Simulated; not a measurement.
# 1-butyl-3-methylimidazolium bromide (C₈H₁₅BrN₂): one molecule under many settings

Aim: run 1-butyl-3-methylimidazolium bromide (C₈H₁₅BrN₂) under a spread of inputs, and see what each costs and gives.

The runs use an electronic-structure code, Gaussian basis; the settings change from run to run.

1 further run of the same task is left out (it didn't finish). Runs told in other sessions of the task aren't counted.

## Step 1: The geometry

The geometry comes from an earlier relaxation with PBE-D4/def2-SVP; it is a stationary point, not always the lowest conformer.

SMILES `CCCCn1cc[n+](C)c1.[Br-]`, 26 atoms, charge 0, spin multiplicity 1.

Atoms are counted from 1 here; the program's logs count them from 0.

Bond lengths: C1–C2 1.529 Å, C1–H11 1.110 Å, C1–H12 1.109 Å, C1–H13 1.110 Å, C2–C3 1.532 Å, C2–H14 1.113 Å, C2–H15 1.112 Å, C3–C4 1.526 Å, C3–H16 1.113 Å, C3–H17 1.111 Å, C4–N5 1.464 Å, C4–H18 1.114 Å, C4–H19 1.109 Å, N5–C6 1.392 Å, N5–C10 1.367 Å, C6–C7 1.369 Å, C6–H20 1.094 Å, C7–N8 1.392 Å and more. Angles: C2–C1–H11 111.3°, C2–C1–H12 111.7°, C2–C1–H13 111.3°, H11–C1–H12 107.6°, H11–C1–H13 107.1°, H12–C1–H13 107.6°, C1–C2–C3 113.1°, C1–C2–H14 109.8°, C1–C2–H15 109.7°, C3–C2–H14 109.1°, C3–C2–H15 109.5°, H14–C2–H15 105.4°, C2–C3–C4 115.0°, C2–C3–H16 111.1°, C2–C3–H17 109.8°, C4–C3–H16 108.7°, C4–C3–H17 106.8°, H16–C3–H17 104.8° and more.

Geometry (Å):

```
C    -3.4204   -1.3230    0.2735
C    -2.3759   -0.2077    0.3399
C    -1.6879    0.0507   -1.0044
C    -0.6487    1.1686   -0.9939
N     0.4569    0.9261   -0.0659
C     1.2445    1.9203    0.5079
C     2.3752    1.3216    0.9945
N     2.2737   -0.0395    0.7204
C     3.3465   -1.0136    0.7979
C     1.1651   -0.2429   -0.0520
H    -4.2221   -1.0827   -0.4557
H    -3.9029   -1.4922    1.2574
H    -2.9642   -2.2835   -0.0462
H    -2.8517    0.7351    0.6928
H    -1.6101   -0.4572    1.1071
H    -1.2119   -0.8764   -1.3950
H    -2.4463    0.3240   -1.7696
H    -0.1900    1.2611   -2.0050
H    -1.1074    2.1360   -0.7036
H     0.9233    2.9657    0.5331
H     3.2307    1.7407    1.5323
H     2.9753   -1.9661    1.2262
H     4.1530   -0.6203    1.4430
H     3.7203   -1.1976   -0.2352
H     0.7229   -1.2286   -0.2162
Br    2.0520   -0.5187   -2.4832
```

## Step 2: SPW92/def2-TZVP

This run has coordinates scaled by 0.96, a grid of angular degree 23.

The input, in.yaml:

```yaml
crystal:
  periodic: [false, false, false]
  atoms:
    - {symbol: C, position_ang: [-3.283541, -1.270044, 0.262597]}
    - {symbol: C, position_ang: [-2.280876, -0.199420, 0.326267]}
    - {symbol: C, position_ang: [-1.620372, 0.048688, -0.964243]}
    - {symbol: C, position_ang: [-0.622750, 1.121888, -0.954117]}
    - {symbol: N, position_ang: [0.438588, 0.889014, -0.063308]}
    - {symbol: C, position_ang: [1.194691, 1.843497, 0.487555]}
    - {symbol: C, position_ang: [2.280236, 1.268718, 0.954747]}
    - {symbol: N, position_ang: [2.182796, -0.037935, 0.691567]}
    - {symbol: C, position_ang: [3.212642, -0.973036, 0.766007]}
    - {symbol: C, position_ang: [1.118496, -0.233161, -0.049930]}
    - {symbol: H, position_ang: [-4.053195, -1.039393, -0.437497]}
    - {symbol: H, position_ang: [-3.746786, -1.432550, 1.207077]}
    - {symbol: H, position_ang: [-2.845651, -2.192191, -0.044330]}
    - {symbol: H, position_ang: [-2.737616, 0.705716, 0.665044]}
    - {symbol: H, position_ang: [-1.545738, -0.438878, 1.062815]}
    - {symbol: H, position_ang: [-1.163454, -0.841312, -1.339234]}
    - {symbol: H, position_ang: [-2.348496, 0.310998, -1.698789]}
    - {symbol: H, position_ang: [-0.182369, 1.210684, -1.924764]}
    - {symbol: H, position_ang: [-1.063108, 2.050531, -0.675417]}
    - {symbol: H, position_ang: [0.886366, 2.847090, 0.511754]}
    - {symbol: H, position_ang: [3.101451, 1.671072, 1.471001]}
    - {symbol: H, position_ang: [2.856314, -1.887410, 1.177193]}
    - {symbol: H, position_ang: [3.986915, -0.595460, 1.385281]}
    - {symbol: H, position_ang: [3.571513, -1.149680, -0.225814]}
    - {symbol: H, position_ang: [0.694014, -1.179426, -0.207556]}
    - {symbol: Br, position_ang: [1.969948, -0.497992, -2.383897]}
basis:
  gaussian: {orbitals: def2-TZVP, final_grid: {core_spheres: 8, valence_spheres: 7, degree: 23}}
hamiltonian: {xc: {name: SPW92}}
scf: {omitted_lower_state_checks: [starts]}
output: {forces: true}
```

Started as:

```
dft run in.yaml --threads 4 --pin off --events-out ev --progress --plain --max-ram 6963MiB
```

Output (excerpt; [...] marks lines left out):

```text
Functional definition: SPW92
  name "SPW92"
  cite "Dirac, Proc. Camb. Phil. Soc. 26, 376 (1930) doi:10.1017/S0305004100016108"
  cite "Slater, Phys. Rev. 81, 385 (1951) doi:10.1103/PhysRev.81.385"
  cite "Perdew & Wang, Phys. Rev. B 45, 13244 (1992) doi:10.1103/PhysRevB.45.13244"
[...]
2786 factors; their error is unknown
[...]
mean field -81370.45432356 eV, -2990.3090415160 hartree, gradient 2.2e-5 eV, S^2 0.000000; 0 other end points of the search recorded, 0 dependent functions left out
[...]
reference -81370.45437372 eV, -2990.3090433591 hartree; 56, 56 occupied and 392, 392 virtual orbitals, 2786 factors
Total energy: -81370.45437372 eV, -2990.3090433591 hartree
Atom 0 at    -3.283541    -1.270044     0.262597 Å, force     0.078218     0.083742     0.060489 eV/Å
Atom 1 at    -2.280876    -0.199420     0.326267 Å, force     0.000659    -0.038920    -0.182286 eV/Å
Atom 2 at    -1.620372     0.048688    -0.964243 Å, force    -0.021764     0.097183     0.226332 eV/Å
Atom 3 at    -0.622750     1.121888    -0.954117 Å, force    -0.177530    -0.106899     0.132757 eV/Å
Atom 4 at     0.438588     0.889014    -0.063308 Å, force    -1.015091     0.254256    -0.122507 eV/Å
Atom 5 at     1.194691     1.843497     0.487555 Å, force    -0.558210     1.156673    -0.078300 eV/Å
Atom 6 at     2.280236     1.268718     0.954747 Å, force     1.089879     0.305976     0.644988 eV/Å
[...]
Atom 10 at    -4.053195    -1.039393    -0.437497 Å, force    -0.971154     0.268479    -0.878793 eV/Å
Atom 11 at    -3.746786    -1.432550     1.207077 Å, force    -0.600853    -0.240335     1.149000 eV/Å
Atom 12 at    -2.845651    -2.192191    -0.044330 Å, force     0.523014    -1.151685    -0.383830 eV/Å
Atom 13 at    -2.737616     0.705716     0.665044 Å, force    -0.549697     1.143967     0.451947 eV/Å
Atom 14 at    -1.545738    -0.438878     1.062815 Å, force     0.952335    -0.279294     0.964872 eV/Å
Atom 15 at    -1.163454    -0.841312    -1.339234 Å, force     0.572113    -1.189549    -0.506011 eV/Å
Atom 16 at    -2.348496     0.310998    -1.698789 Å, force    -0.946819     0.269513    -0.954082 eV/Å
Atom 17 at    -0.182369     1.210684    -1.924764 Å, force     0.538980     0.162706    -1.285911 eV/Å
Atom 18 at    -1.063108     2.050531    -0.675417 Å, force    -0.619958     1.229692     0.301589 eV/Å
Atom 19 at     0.886366     2.847090     0.511754 Å, force    -0.395187     1.373760     0.031940 eV/Å
Atom 20 at     3.101451     1.671072     1.471001 Å, force     1.119943     0.548924     0.687795 eV/Å
Atom 21 at     2.856314    -1.887410     1.177193 Å, force    -0.370844    -1.190580     0.498604 eV/Å
Atom 22 at     3.986915    -0.595460     1.385281 Å, force     1.034009     0.426801     0.776883 eV/Å
Atom 23 at     3.571513    -1.149680    -0.225814 Å, force     0.511042    -0.263565    -1.239492 eV/Å
Atom 24 at     0.694014    -1.179426    -0.207556 Å, force    -0.575204    -1.336489    -0.321509 eV/Å
Atom 25 at     1.969948    -0.497992    -2.383897 Å, force     0.125261     0.006721    -0.276799 eV/Å
Dipole moment:    -0.411057     0.367908     1.308523 e Å
Checks for a lower state left out: starts
```

Run time: 5.5 s. Hardware: 4 threads of Arm Neoverse V2, shared host; peak memory 1.2 GiB.

Largest force 1.490 eV/Å, dipole 6.82 D.

## Step 3: wPBEh/def2-TZVP

Set apart from the defaults: unrestricted orbitals, atoms shaken by 0.03 Å, the search for lower states set to full.

The input, in.yaml:

```yaml
crystal:
  periodic: [false, false, false]
  atoms:
    - {symbol: C, position_ang: [-3.402805, -1.322082, 0.276929]}
    - {symbol: C, position_ang: [-2.358344, -0.149002, 0.355415]}
    - {symbol: C, position_ang: [-1.684090, 0.030606, -1.005848]}
    - {symbol: C, position_ang: [-0.645422, 1.181031, -1.045233]}
    - {symbol: N, position_ang: [0.389352, 0.924710, -0.073101]}
    - {symbol: C, position_ang: [1.255362, 1.938721, 0.462975]}
    - {symbol: C, position_ang: [2.385962, 1.294589, 1.018649]}
    - {symbol: N, position_ang: [2.267602, -0.078081, 0.762021]}
    - {symbol: C, position_ang: [3.323473, -1.001865, 0.809300]}
    - {symbol: C, position_ang: [1.148833, -0.194088, -0.050523]}
    - {symbol: H, position_ang: [-4.232181, -1.080350, -0.427205]}
    - {symbol: H, position_ang: [-3.882488, -1.503966, 1.235417]}
    - {symbol: H, position_ang: [-2.993980, -2.210613, -0.026768]}
    - {symbol: H, position_ang: [-2.858352, 0.692110, 0.650758]}
    - {symbol: H, position_ang: [-1.648920, -0.469275, 1.061867]}
    - {symbol: H, position_ang: [-1.268481, -0.883617, -1.354912]}
    - {symbol: H, position_ang: [-2.489296, 0.337904, -1.780575]}
    - {symbol: H, position_ang: [-0.195913, 1.248688, -2.026322]}
    - {symbol: H, position_ang: [-1.088204, 2.136600, -0.712029]}
    - {symbol: H, position_ang: [0.948077, 2.980340, 0.509611]}
    - {symbol: H, position_ang: [3.241317, 1.719598, 1.497089]}
    - {symbol: H, position_ang: [2.947249, -1.964594, 1.167352]}
    - {symbol: H, position_ang: [4.173212, -0.636248, 1.468034]}
    - {symbol: H, position_ang: [3.781535, -1.174377, -0.216797]}
    - {symbol: H, position_ang: [0.713803, -1.279110, -0.216439]}
    - {symbol: Br, position_ang: [2.018167, -0.478211, -2.551561]}
basis:
  gaussian: {orbitals: def2-TZVP}
magnetization: {spin_polarized: true, initial_magnetization: 0}
hamiltonian: {xc: {name: wPBEh}}
scf: {lower_state_search: full}
output: {forces: true}
```

The command is unchanged.

Output (excerpt; [...] marks lines left out):

```text
Functional definition: wPBEh
  name "wPBEh"
  cite "Heyd, Scuseria & Ernzerhof, J. Chem. Phys. 118, 8207 (2003) doi:10.1063/1.1564060"
  cite "Krukau, Vydrov, Izmaylov & Scuseria, J. Chem. Phys. 125, 224106 (2006) doi:10.1063/1.2404663"
  cite "Heyd & Scuseria, J. Chem. Phys. 120, 7274 (2004) doi:10.1063/1.1668634"
  cite "Ernzerhof & Perdew, J. Chem. Phys. 109, 3313 (1998) doi:10.1063/1.476928"
  cite "Perdew, Burke & Ernzerhof, Phys. Rev. Lett. 77, 3865 (1996) doi:10.1103/PhysRevLett.77.3865"
  parent pbe
[...]
2823 factors; their error is unknown
183 factors; integrals over basis functions are off by at most 2.6e-7 eV
[...]
mean field -81549.06136051 eV, -2996.8727290597 hartree, gradient 6.2e-5 eV, S^2 0.000000; 0 other end points of the search recorded, 0 dependent functions left out
[...]
Atom 16 at    -2.489296     0.337904    -1.780575 Å, force     1.166482    -0.601653     1.089085 eV/Å
Atom 17 at    -0.195913     1.248688    -2.026322 Å, force     0.233154     0.123118    -0.339444 eV/Å
Atom 18 at    -1.088204     2.136600    -0.712029 Å, force    -0.052555    -0.362622    -0.446741 eV/Å
Atom 19 at     0.948077     2.980340     0.509611 Å, force     0.149582    -0.366148    -0.062255 eV/Å
Atom 20 at     3.241317     1.719598     1.497089 Å, force     0.210014     0.093764     0.207681 eV/Å
Atom 21 at     2.947249    -1.964594     1.167352 Å, force     0.237673     0.054016     0.095408 eV/Å
Atom 22 at     4.173212    -0.636248     1.468034 Å, force    -1.291777    -0.380848    -0.561511 eV/Å
Atom 23 at     3.781535    -1.174377    -0.216797 Å, force    -0.724273     0.313784     0.916246 eV/Å
Atom 24 at     0.713803    -1.279110    -0.216439 Å, force     0.966831     2.726391     0.191662 eV/Å
Atom 25 at     2.018167    -0.478211    -2.551561 Å, force     0.025945     0.052516     0.209796 eV/Å
Dipole moment:    -0.407028     0.403186     1.466656 e Å
```

Wall time 48 s (4 threads of Arm Neoverse V2, shared host); peak memory 2.3 GiB.

Largest force 4.300 eV/Å, dipole 7.56 D, ⟨S²⟩ 0.000.

## Step 4: RPBE/def2-SVP

Set apart from the defaults: coordinates scaled by 1.05, a grid of angular degree 23, D3(BJ) with three-body dispersion, the search for lower states set to off.

The input, in.yaml:

```yaml
crystal:
  periodic: [false, false, false]
  atoms:
    - {symbol: C, position_ang: [-3.591373, -1.389111, 0.287215]}
    - {symbol: C, position_ang: [-2.494708, -0.218116, 0.356854]}
    - {symbol: C, position_ang: [-1.772282, 0.053252, -1.054641]}
    - {symbol: C, position_ang: [-0.681132, 1.227065, -1.043566]}
    - {symbol: N, position_ang: [0.479706, 0.972360, -0.069243]}
    - {symbol: C, position_ang: [1.306694, 2.016325, 0.533263]}
    - {symbol: C, position_ang: [2.494008, 1.387660, 1.044255]}
    - {symbol: N, position_ang: [2.387433, -0.041492, 0.756401]}
    - {symbol: C, position_ang: [3.513827, -1.064258, 0.837820]}
    - {symbol: C, position_ang: [1.223355, -0.255020, -0.054611]}
    - {symbol: H, position_ang: [-4.433182, -1.136836, -0.478512]}
    - {symbol: H, position_ang: [-4.098047, -1.566851, 1.320240]}
    - {symbol: H, position_ang: [-3.112431, -2.397709, -0.048486]}
    - {symbol: H, position_ang: [-2.994268, 0.771877, 0.727392]}
    - {symbol: H, position_ang: [-1.690651, -0.480023, 1.162454]}
    - {symbol: H, position_ang: [-1.272528, -0.920185, -1.464787]}
    - {symbol: H, position_ang: [-2.568668, 0.340154, -1.858050]}
    - {symbol: H, position_ang: [-0.199466, 1.324185, -2.105210]}
    - {symbol: H, position_ang: [-1.162775, 2.242769, -0.738737]}
    - {symbol: H, position_ang: [0.969463, 3.114005, 0.559731]}
    - {symbol: H, position_ang: [3.392213, 1.827735, 1.608907]}
    - {symbol: H, position_ang: [3.124093, -2.064355, 1.287555]}
    - {symbol: H, position_ang: [4.360689, -0.651284, 1.515151]}
    - {symbol: H, position_ang: [3.906342, -1.257463, -0.246984]}
    - {symbol: H, position_ang: [0.759078, -1.289997, -0.227014]}
    - {symbol: Br, position_ang: [2.154631, -0.544678, -2.607388]}
basis:
  gaussian: {orbitals: def2-SVP, final_grid: {core_spheres: 8, valence_spheres: 7, degree: 23}}
hamiltonian: {xc: {name: RPBE}, dispersion: d3bjatm}
scf: {lower_state_search: off}
```

The command is unchanged.

Output (excerpt; [...] marks lines left out):

```text
Functional definition: RPBE
  name "RPBE"
  cite "Hammer, Hansen & Nørskov, Phys. Rev. B 59, 7413 (1999) doi:10.1103/PhysRevB.59.7413"
  cite "Perdew, Burke & Ernzerhof, Phys. Rev. Lett. 77, 3865 (1996) doi:10.1103/PhysRevLett.77.3865"
[...]
2823 factors; their error is unknown
[...]
mean field -81545.48829219 eV, -2996.7414212209 hartree, gradient 5.9e-6 eV, S^2 0.000000; 0 other end points of the search recorded, 0 dependent functions left out
reference -81545.48836704 eV, -2996.7414239714 hartree; 56, 56 occupied and 191, 191 virtual orbitals, 2823 factors
Total energy: -81548.34301911 eV, -2996.8463305001 hartree
Checks for a lower state left out: stability, starts, cluster_reference, orbital_swaps, neighbouring_geometries, increment
```

It took 1.7 s on 4 threads of Arm Neoverse V2, shared host.

## Step 5: PBEsol/6-31G

This run has high accuracy.

The input, in.yaml:

```yaml
crystal:
  periodic: [false, false, false]
  atoms:
    - {symbol: C, position_ang: [-3.420355, -1.322963, 0.273538]}
    - {symbol: C, position_ang: [-2.375913, -0.207730, 0.339861]}
    - {symbol: C, position_ang: [-1.687888, 0.050717, -1.004420]}
    - {symbol: C, position_ang: [-0.648697, 1.168634, -0.993872]}
    - {symbol: N, position_ang: [0.456863, 0.926057, -0.065946]}
    - {symbol: C, position_ang: [1.244470, 1.920310, 0.507870]}
    - {symbol: C, position_ang: [2.375246, 1.321581, 0.994528]}
    - {symbol: N, position_ang: [2.273745, -0.039516, 0.720382]}
    - {symbol: C, position_ang: [3.346502, -1.013579, 0.797924]}
    - {symbol: C, position_ang: [1.165100, -0.242876, -0.052010]}
    - {symbol: H, position_ang: [-4.222078, -1.082701, -0.455726]}
    - {symbol: H, position_ang: [-3.902902, -1.492239, 1.257372]}
    - {symbol: H, position_ang: [-2.964220, -2.283532, -0.046177]}
    - {symbol: H, position_ang: [-2.851684, 0.735121, 0.692754]}
    - {symbol: H, position_ang: [-1.610144, -0.457165, 1.107099]}
    - {symbol: H, position_ang: [-1.211931, -0.876367, -1.395035]}
    - {symbol: H, position_ang: [-2.446350, 0.323956, -1.769572]}
    - {symbol: H, position_ang: [-0.189967, 1.261129, -2.004962]}
    - {symbol: H, position_ang: [-1.107405, 2.135970, -0.703559]}
    - {symbol: H, position_ang: [0.923298, 2.965719, 0.533077]}
    - {symbol: H, position_ang: [3.230679, 1.740700, 1.532293]}
    - {symbol: H, position_ang: [2.975327, -1.966052, 1.226243]}
    - {symbol: H, position_ang: [4.153037, -0.620271, 1.443001]}
    - {symbol: H, position_ang: [3.720326, -1.197583, -0.235223]}
    - {symbol: H, position_ang: [0.722931, -1.228568, -0.216204]}
    - {symbol: Br, position_ang: [2.052029, -0.518741, -2.483226]}
basis:
  gaussian: {orbitals: 6-31G}
hamiltonian: {xc: {name: PBEsol}}
accuracy: high
scf: {omitted_lower_state_checks: [starts]}
output: {forces: true}
```

Same command.

Output (excerpt; [...] marks lines left out):

```text
Functional definition: PBEsol
  name "PBEsol"
  cite "Perdew et al., Phys. Rev. Lett. 100, 136406 (2008) doi:10.1103/PhysRevLett.100.136406"
  cite "Perdew, Burke & Ernzerhof, Phys. Rev. Lett. 77, 3865 (1996) doi:10.1103/PhysRevLett.77.3865"
  parent pbesol
[...]
3905 factors; integrals over basis functions are off by at most 4.5e-8 eV
[...]
mean field -81435.24502276 eV, -2992.6900557949 hartree, gradient 3.0e-8 eV, S^2 0.000000; 0 other end points of the search recorded, 0 dependent functions left out
[...]
reference -81435.24502653 eV, -2992.6900559335 hartree; 56, 56 occupied and 93, 93 virtual orbitals, 3905 factors
Total energy: -81435.24502653 eV, -2992.6900559335 hartree
Atom 0 at    -3.420355    -1.322963     0.273538 Å, force    -0.088253    -0.108130    -0.042085 eV/Å
Atom 1 at    -2.375913    -0.207730     0.339861 Å, force     0.055460     0.104323     0.123129 eV/Å
[...]
Atom 17 at    -0.189967     1.261129    -2.004962 Å, force    -0.041651    -0.008600     0.050839 eV/Å
Atom 18 at    -1.107405     2.135970    -0.703559 Å, force     0.014267    -0.076844    -0.019448 eV/Å
Atom 19 at     0.923298     2.965719     0.533077 Å, force     0.086586    -0.251983    -0.006997 eV/Å
Atom 20 at     3.230679     1.740700     1.532293 Å, force    -0.207043    -0.098007    -0.137471 eV/Å
Atom 21 at     2.975327    -1.966052     1.226243 Å, force     0.054742     0.122830    -0.043525 eV/Å
Atom 22 at     4.153037    -0.620271     1.443001 Å, force    -0.083089    -0.051869    -0.087309 eV/Å
Atom 23 at     3.720326    -1.197583    -0.235223 Å, force    -0.027523     0.031742     0.124095 eV/Å
Atom 24 at     0.722931    -1.228568    -0.216204 Å, force     0.104506     0.244405     0.007947 eV/Å
Atom 25 at     2.052029    -0.518741    -2.483226 Å, force     0.019707     0.012329    -0.009720 eV/Å
Dipole moment:    -0.444920     0.415417     1.457350 e Å
Checks for a lower state left out: starts
```

Wall time 13 s (4 threads of Arm Neoverse V2, shared host).

Largest force 0.831 eV/Å, dipole 7.59 D.

## Step 6: All runs side by side

```
          level  charge  multiplicity  geometry  functions  energy (eV)   time
SPW92/def2-TZVP       0             1    scaled        448   -81370.454  5.5 s
wPBEh/def2-TZVP       0             1    shaken        448   -81549.061   48 s
  RPBE/def2-SVP       0             1    scaled        247   -81548.343  1.7 s
   PBEsol/6-31G       0             1   relaxed        149   -81435.245   13 s
```

## Step 7: Summary of results

```
quantity                  value
    runs                      4
quickest   RPBE/def2-SVP, 1.7 s
 slowest  wPBEh/def2-TZVP, 48 s
```

The runs differ in state or geometry as well as level, so their energies can't be set against each other. Run time spans a factor of 28, from RPBE/def2-SVP to wPBEh/def2-TZVP. The jobs differ in tasks and options as well as level. At the PBE-D4/def2-SVP geometry and in the same state, the sound runs without point charges leave forces up to 0.83 eV/Å (PBEsol/6-31G), against 4.3 eV/Å where the atoms were moved.
